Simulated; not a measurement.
# C2Br2F4: one molecule under many settings

Aim: run C2Br2F4 under a spread of inputs, and see what each costs and gives.

Method: the settings change from run to run; program: unnamed code, Gaussian basis.

## (1) The molecule

An earlier PBE0-D4 in a triple-zeta def2 set relaxation fixed the geometry.

SMILES `FC(F)(Br)C(F)(F)Br`, 8 atoms, charge 0, spin multiplicity 1.

Atoms are counted from 1 here; the program's logs count them from 0.

Bond lengths: F1–C2 1.333 Å, C2–F3 1.328 Å, C2–Br4 1.928 Å, C2–C5 1.555 Å, C5–F6 1.328 Å, C5–F7 1.333 Å, C5–Br8 1.928 Å. Angles: F1–C2–F3 108.3°, F1–C2–Br4 109.3°, F1–C2–C5 107.5°, F3–C2–Br4 110.1°, F3–C2–C5 109.4°, Br4–C2–C5 112.2°, C2–C5–F6 109.4°, C2–C5–F7 107.5°, C2–C5–Br8 112.2°, F6–C5–F7 108.3°, F6–C5–Br8 110.1°, F7–C5–Br8 109.3°.

## (2) SPW92/cc-pVTZ

Options: high accuracy.

in.yaml reads:

```yaml
crystal:
  periodic: [false, false, false]
  atoms:
    - {symbol: F, position_ang: [1.210232, 0.692221, -1.132553]}
    - {symbol: C, position_ang: [0.299795, -0.179889, -0.701097]}
    - {symbol: F, position_ang: [0.867562, -1.378396, -0.639551]}
    - {symbol: Br, position_ang: [-1.184294, -0.211630, -1.930824]}
    - {symbol: C, position_ang: [-0.130809, 0.260759, 0.727093]}
    - {symbol: F, position_ang: [-0.692730, 1.462063, 0.666446]}
    - {symbol: F, position_ang: [0.972686, 0.352466, 1.468385]}
    - {symbol: Br, position_ang: [-1.342442, -0.997604, 1.542091]}
basis:
  gaussian: {orbitals: cc-pVTZ}
hamiltonian: {xc: {name: SPW92}}
accuracy: high
output: {forces: true}
```

Command:

```
$ dft run in.yaml --threads 2 --pin off --events-out ev --progress --plain --max-ram 32768MiB --backend cpu
```

Standard output (excerpt; [...] marks lines left out):

```text
Functional definition: SPW92
  name "SPW92"
  cite "Dirac, Proc. Camb. Phil. Soc. 26, 376 (1930) doi:10.1017/S0305004100016108"
  cite "Slater, Phys. Rev. 81, 385 (1951) doi:10.1103/PhysRev.81.385"
  cite "Perdew & Wang, Phys. Rev. B 45, 13244 (1992) doi:10.1103/PhysRevB.45.13244"
[...]
4553 factors; integrals over basis functions are off by at most 5.7e-9 eV
[...]
mean field -152761.08289616 eV, -5613.8662512530 hartree, gradient 6.1e-8 eV, S^2 0.000000; 0 other end points of the search recorded, 0 dependent functions left out
[...]
reference -152761.08289874 eV, -5613.8662513478 hartree; 59, 59 occupied and 207, 207 virtual orbitals, 4553 factors
Total energy: -152761.08289874 eV, -5613.8662513478 hartree
Atom 0 at     1.210232     0.692221    -1.132553 Å, force    -0.067449     0.000076     0.073922 eV/Å
Atom 1 at     0.299795    -0.179889    -0.701097 Å, force     0.016588    -0.016546     0.151103 eV/Å
Atom 2 at     0.867562    -1.378396    -0.639551 Å, force    -0.055384     0.040920     0.039548 eV/Å
Atom 3 at    -1.184294    -0.211630    -1.930824 Å, force     0.027585     0.018965     0.111666 eV/Å
Atom 4 at    -0.130809     0.260759     0.727093 Å, force     0.034367     0.040932    -0.143264 eV/Å
Atom 5 at    -0.692730     1.462063     0.666446 Å, force     0.007940    -0.063626    -0.046847 eV/Å
Atom 6 at     0.972686     0.352466     1.468385 Å, force    -0.022021    -0.042894    -0.087687 eV/Å
Atom 7 at    -1.342442    -0.997604     1.542091 Å, force     0.058374     0.022173    -0.098442 eV/Å
Dipole moment:    -0.093565    -0.044778    -0.014395 e Å
```

Run time: 29 s. Hardware: 2 threads of AMD EPYC 7R13, shared host; peak memory 2 GiB.

Largest force 0.153 eV/Å, dipole 0.50 D.

## (3) BHLYP/x2c-TZVPPall

Set apart from the defaults: charge +1, multiplicity 2, atoms shaken by 0.08 Å, D3(BJ) dispersion.

in.yaml reads:

```yaml
crystal:
  periodic: [false, false, false]
  atoms:
    - {symbol: F, position_ang: [1.406719, 0.791098, -1.090126]}
    - {symbol: C, position_ang: [0.313718, -0.190994, -0.779961]}
    - {symbol: F, position_ang: [0.912422, -1.298489, -0.712190]}
    - {symbol: Br, position_ang: [-1.158279, -0.263254, -2.007452]}
    - {symbol: C, position_ang: [-0.184306, 0.225985, 0.725106]}
    - {symbol: F, position_ang: [-0.753302, 1.484821, 0.574403]}
    - {symbol: F, position_ang: [1.008587, 0.384729, 1.437299]}
    - {symbol: Br, position_ang: [-1.503469, -0.901488, 1.657097]}
basis:
  gaussian: {orbitals: x2c-TZVPPall}
total_charge: 1
magnetization: {spin_polarized: true, initial_magnetization: 1}
hamiltonian: {xc: {name: BHLYP}, dispersion: d3bj}
```

Command:

```
$ dft run in.yaml --threads 2 --pin off --events-out ev --progress --plain --max-ram 32768MiB --backend cuda --devices 0, --max-vram 18GiB
```

Standard output (excerpt; [...] marks lines left out):

```text
Functional definition: BHLYP
  name "BHLYP"
  cite "Becke, J. Chem. Phys. 98, 1372 (1993) doi:10.1063/1.464304"
  cite "Becke, Phys. Rev. A 38, 3098 (1988) doi:10.1103/PhysRevA.38.3098"
  cite "Lee, Yang & Parr, Phys. Rev. B 37, 785 (1988) doi:10.1103/PhysRevB.37.785"
[...]
2040 factors; their error is unknown
[...]
mean field -154778.24540976 eV, -5687.9956063460 hartree, gradient 7.7e-6 eV, S^2 0.758946; 6 other end points of the search recorded, 0 dependent functions left out
reference -154778.24557250 eV, -5687.9956123265 hartree; 59, 58 occupied and 223, 224 virtual orbitals, 2040 factors
Total energy: -154778.58039665 eV, -5688.0079168870 hartree
Relativity: scalar
```

Run time: 23 s. Hardware: 1 × H100 (card shared with other runs) with 2 threads of AMD EPYC 7R13, shared host; peak host memory 0.96 GiB.

⟨S²⟩ 0.759.

## (4) B2GP-PLYP/cc-pVDZ

This run has charge -1, multiplicity 2, relativity set to scalar.

in.yaml reads:

```yaml
crystal:
  periodic: [false, false, false]
  atoms:
    - {symbol: F, position_ang: [1.210232, 0.692221, -1.132553]}
    - {symbol: C, position_ang: [0.299795, -0.179889, -0.701097]}
    - {symbol: F, position_ang: [0.867562, -1.378396, -0.639551]}
    - {symbol: Br, position_ang: [-1.184294, -0.211630, -1.930824]}
    - {symbol: C, position_ang: [-0.130809, 0.260759, 0.727093]}
    - {symbol: F, position_ang: [-0.692730, 1.462063, 0.666446]}
    - {symbol: F, position_ang: [0.972686, 0.352466, 1.468385]}
    - {symbol: Br, position_ang: [-1.342442, -0.997604, 1.542091]}
basis:
  gaussian: {orbitals: cc-pVDZ}
total_charge: -1
magnetization: {spin_polarized: true, initial_magnetization: 1}
hamiltonian: {xc: {name: B2GP-PLYP}, pseudopotentials: {relativity: scalar}}
output: {forces: true}
```

Command:

```
$ dft run in.yaml --threads 2 --pin off --events-out ev --progress --plain --max-ram 32768MiB --backend cpu
```

Standard output (excerpt; [...] marks lines left out):

```text
Functional definition: B2GP-PLYP
  name "B2GP-PLYP"
  cite "Karton, Tarnopolsky, Lamère, Schatz & Martin, J. Phys. Chem. A 112, 12868 (2008) doi:10.1021/jp801805p"
  cite "Becke, Phys. Rev. A 38, 3098 (1988) doi:10.1103/PhysRevA.38.3098"
  cite "Lee, Yang & Parr, Phys. Rev. B 37, 785 (1988) doi:10.1103/PhysRevB.37.785"
[...]
1405 factors; integrals over basis functions are off by at most 9.9e-4 eV
[...]
mean field -154323.89786163 eV, -5671.2986419199 hartree, gradient 1.3e-6 eV, S^2 0.756628; 4 other end points of the search recorded, 0 dependent functions left out
24 core orbitals not correlated: weight in the atoms' cores, before any rotation towards them, 1.000 or more for the frozen orbitals, at most 0.000 for the correlated occupied ones
reference -154323.89794925 eV, -5671.2986451397 hartree; 36, 35 occupied and 78, 79 virtual orbitals, 1405 factors
second order -39.27058552 eV of doubles, -0.00000000 eV of singles
[...]
WARN: the results are in doubt because the forces break the atoms' symmetry
Total energy: -154338.03536003 eV, -5671.8181854035 hartree
Relativity: scalar
Atom 0 at     1.210232     0.692221    -1.132553 Å, force     1.024251     1.278362    -1.086513 eV/Å
Atom 1 at     0.299795    -0.179889    -0.701097 Å, force     0.900344     1.132459     6.542567 eV/Å
Atom 2 at     0.867562    -1.378396    -0.639551 Å, force     1.215934    -1.808978     0.241741 eV/Å
Atom 3 at    -1.184294    -0.211630    -1.930824 Å, force    -4.612153    -0.021748    -4.346232 eV/Å
Atom 4 at    -0.130809     0.260759     0.727093 Å, force     2.159204    -0.587574    -4.807914 eV/Å
Atom 5 at    -0.692730     1.462063     0.666446 Å, force    -0.441155     1.341666     0.190164 eV/Å
Atom 6 at     0.972686     0.352466     1.468385 Å, force     0.917564    -0.013723     2.180738 eV/Å
Atom 7 at    -1.342442    -0.997604     1.542091 Å, force    -1.163989    -1.320465     1.085450 eV/Å
Dipole moment:     0.057268    -0.027218     0.575855 e Å
In doubt: the forces break the atoms' symmetry
```

Wall time 59 s (2 threads of AMD EPYC 7R13, shared host); peak memory 0.96 GiB.

Largest force 6.701 eV/Å, ⟨S²⟩ 0.757. The log holds a warning on this run.

## (5) revPBE/STO-3G

This run has multiplicity 3, atoms shaken by 0.03 Å, D4 dispersion.

in.yaml reads:

```yaml
crystal:
  periodic: [false, false, false]
  atoms:
    - {symbol: F, position_ang: [1.213114, 0.668961, -1.169932]}
    - {symbol: C, position_ang: [0.311932, -0.192246, -0.715556]}
    - {symbol: F, position_ang: [0.855738, -1.402924, -0.635670]}
    - {symbol: Br, position_ang: [-1.166216, -0.199342, -1.918551]}
    - {symbol: C, position_ang: [-0.112899, 0.269876, 0.688487]}
    - {symbol: F, position_ang: [-0.667402, 1.495250, 0.698736]}
    - {symbol: F, position_ang: [0.991647, 0.365654, 1.455714]}
    - {symbol: Br, position_ang: [-1.330921, -1.003692, 1.535639]}
basis:
  gaussian: {orbitals: STO-3G}
magnetization: {spin_polarized: true, initial_magnetization: 2}
hamiltonian: {xc: {name: revPBE}, dispersion: d4}
output: {forces: true}
```

The command is unchanged.

Standard output (excerpt; [...] marks lines left out):

```text
Functional definition: revPBE
  name "revPBE"
  cite "Zhang & Yang, Phys. Rev. Lett. 80, 890 (1998) doi:10.1103/PhysRevLett.80.890"
  cite "Perdew, Burke & Ernzerhof, Phys. Rev. Lett. 77, 3865 (1996) doi:10.1103/PhysRevLett.77.3865"
[...]
808 factors; integrals over basis functions are off by at most 3.7e-5 eV
[...]
mean field -151295.85744609 eV, -5560.0202091284 hartree, gradient 5.9e-8 eV, S^2 2.000907; 10 other end points of the search recorded, 0 dependent functions left out
[...]
reference -151295.85746030 eV, -5560.0202096506 hartree; 60, 58 occupied and 6, 8 virtual orbitals, 808 factors
Total energy: -151296.69723324 eV, -5560.0510707368 hartree
Atom 0 at     1.213114     0.668961    -1.169932 Å, force     3.638815     3.710314    -2.494715 eV/Å
Atom 1 at     0.311932    -0.192246    -0.715556 Å, force    -0.322384    -0.191388     2.096940 eV/Å
Atom 2 at     0.855738    -1.402924    -0.635670 Å, force     2.255668    -4.170562     0.782691 eV/Å
Atom 3 at    -1.166216    -0.199342    -1.918551 Å, force    -4.569715     0.303408    -3.651222 eV/Å
Atom 4 at    -0.112899     0.269876     0.688487 Å, force     1.811639     2.545227    -1.538612 eV/Å
Atom 5 at    -0.667402     1.495250     0.698736 Å, force    -1.597935     3.610267    -0.938695 eV/Å
Atom 6 at     0.991647     0.365654     1.455714 Å, force     3.579520    -0.467746     2.399301 eV/Å
Atom 7 at    -1.330921    -1.003692     1.535639 Å, force    -4.795607    -5.339520     3.344312 eV/Å
Dipole moment:     0.346969     0.135979    -0.000837 e Å
```

Run time: 14 s. Hardware: 2 threads of AMD EPYC 7R13, shared host.

Largest force 7.918 eV/Å, dipole 1.79 D, ⟨S²⟩ 2.001.

## (6) wB97X-V/cc-pVDZ

Set apart from the defaults: density fitting with def2-universal-jkfit, a grid of angular degree 23, high accuracy.

in.yaml reads:

```yaml
crystal:
  periodic: [false, false, false]
  atoms:
    - {symbol: F, position_ang: [1.210232, 0.692221, -1.132553]}
    - {symbol: C, position_ang: [0.299795, -0.179889, -0.701097]}
    - {symbol: F, position_ang: [0.867562, -1.378396, -0.639551]}
    - {symbol: Br, position_ang: [-1.184294, -0.211630, -1.930824]}
    - {symbol: C, position_ang: [-0.130809, 0.260759, 0.727093]}
    - {symbol: F, position_ang: [-0.692730, 1.462063, 0.666446]}
    - {symbol: F, position_ang: [0.972686, 0.352466, 1.468385]}
    - {symbol: Br, position_ang: [-1.342442, -0.997604, 1.542091]}
basis:
  gaussian: {orbitals: cc-pVDZ, fitting: {mean_field: def2-universal-jkfit}, final_grid: {core_spheres: 8, valence_spheres: 7, degree: 23}}
hamiltonian: {xc: {name: wB97X-V}}
accuracy: high
output: {forces: true}
```

Launched as before.

Standard output (excerpt; [...] marks lines left out):

```text
Functional definition: wB97X-V
  name "wB97X-V"
  cite "Mardirossian & Head-Gordon, Phys. Chem. Chem. Phys. 16, 9904 (2014) doi:10.1039/C3CP54374A"
  cite "Becke, J. Chem. Phys. 107, 8554 (1997) doi:10.1063/1.475007"
  cite "Vydrov & Van Voorhis, J. Chem. Phys. 133, 244103 (2010) doi:10.1063/1.3521275"
[...]
      + integral(e_c_pw_opposite_spin*poly(b97_u_opposite, cos0, cos1)) + vv10(b, c)
990 factors; integrals over basis functions are off by at most 1.8e-1 eV
990 factors; integrals over basis functions are off by at most 2.7e-9 eV
[...]
mean field -153015.72811407 eV, -5623.2242904064 hartree, gradient 5.7e-8 eV, S^2 0.000000; 0 other end points of the search recorded, 0 dependent functions left out
[...]
reference -153015.72811399 eV, -5623.2242904033 hartree; 59, 59 occupied and 79, 79 virtual orbitals, 990 factors
Total energy: -153015.72811399 eV, -5623.2242904033 hartree
Atom 0 at     1.210232     0.692221    -1.132553 Å, force     0.288179     0.341938    -0.107904 eV/Å
Atom 1 at     0.299795    -0.179889    -0.701097 Å, force    -0.434338     0.102768     0.114271 eV/Å
Atom 2 at     0.867562    -1.378396    -0.639551 Å, force     0.169809    -0.462816     0.058538 eV/Å
Atom 3 at    -1.184294    -0.211630    -1.930824 Å, force    -0.030614     0.020198    -0.026140 eV/Å
Atom 4 at    -0.130809     0.260759     0.727093 Å, force    -0.152514    -0.383620    -0.204556 eV/Å
Atom 5 at    -0.692730     1.462063     0.666446 Å, force    -0.237944     0.430208    -0.069020 eV/Å
Atom 6 at     0.972686     0.352466     1.468385 Å, force     0.406673    -0.009400     0.214805 eV/Å
Atom 7 at    -1.342442    -0.997604     1.542091 Å, force    -0.009251    -0.039277     0.020007 eV/Å
Dipole moment:    -0.102292    -0.048954    -0.015737 e Å
```

Run time: 21 s. Hardware: 2 threads of AMD EPYC 7R13, shared host; peak memory 0.77 GiB.

Largest force 0.496 eV/Å, dipole 0.55 D.

(Continued in part 2 of 2.)
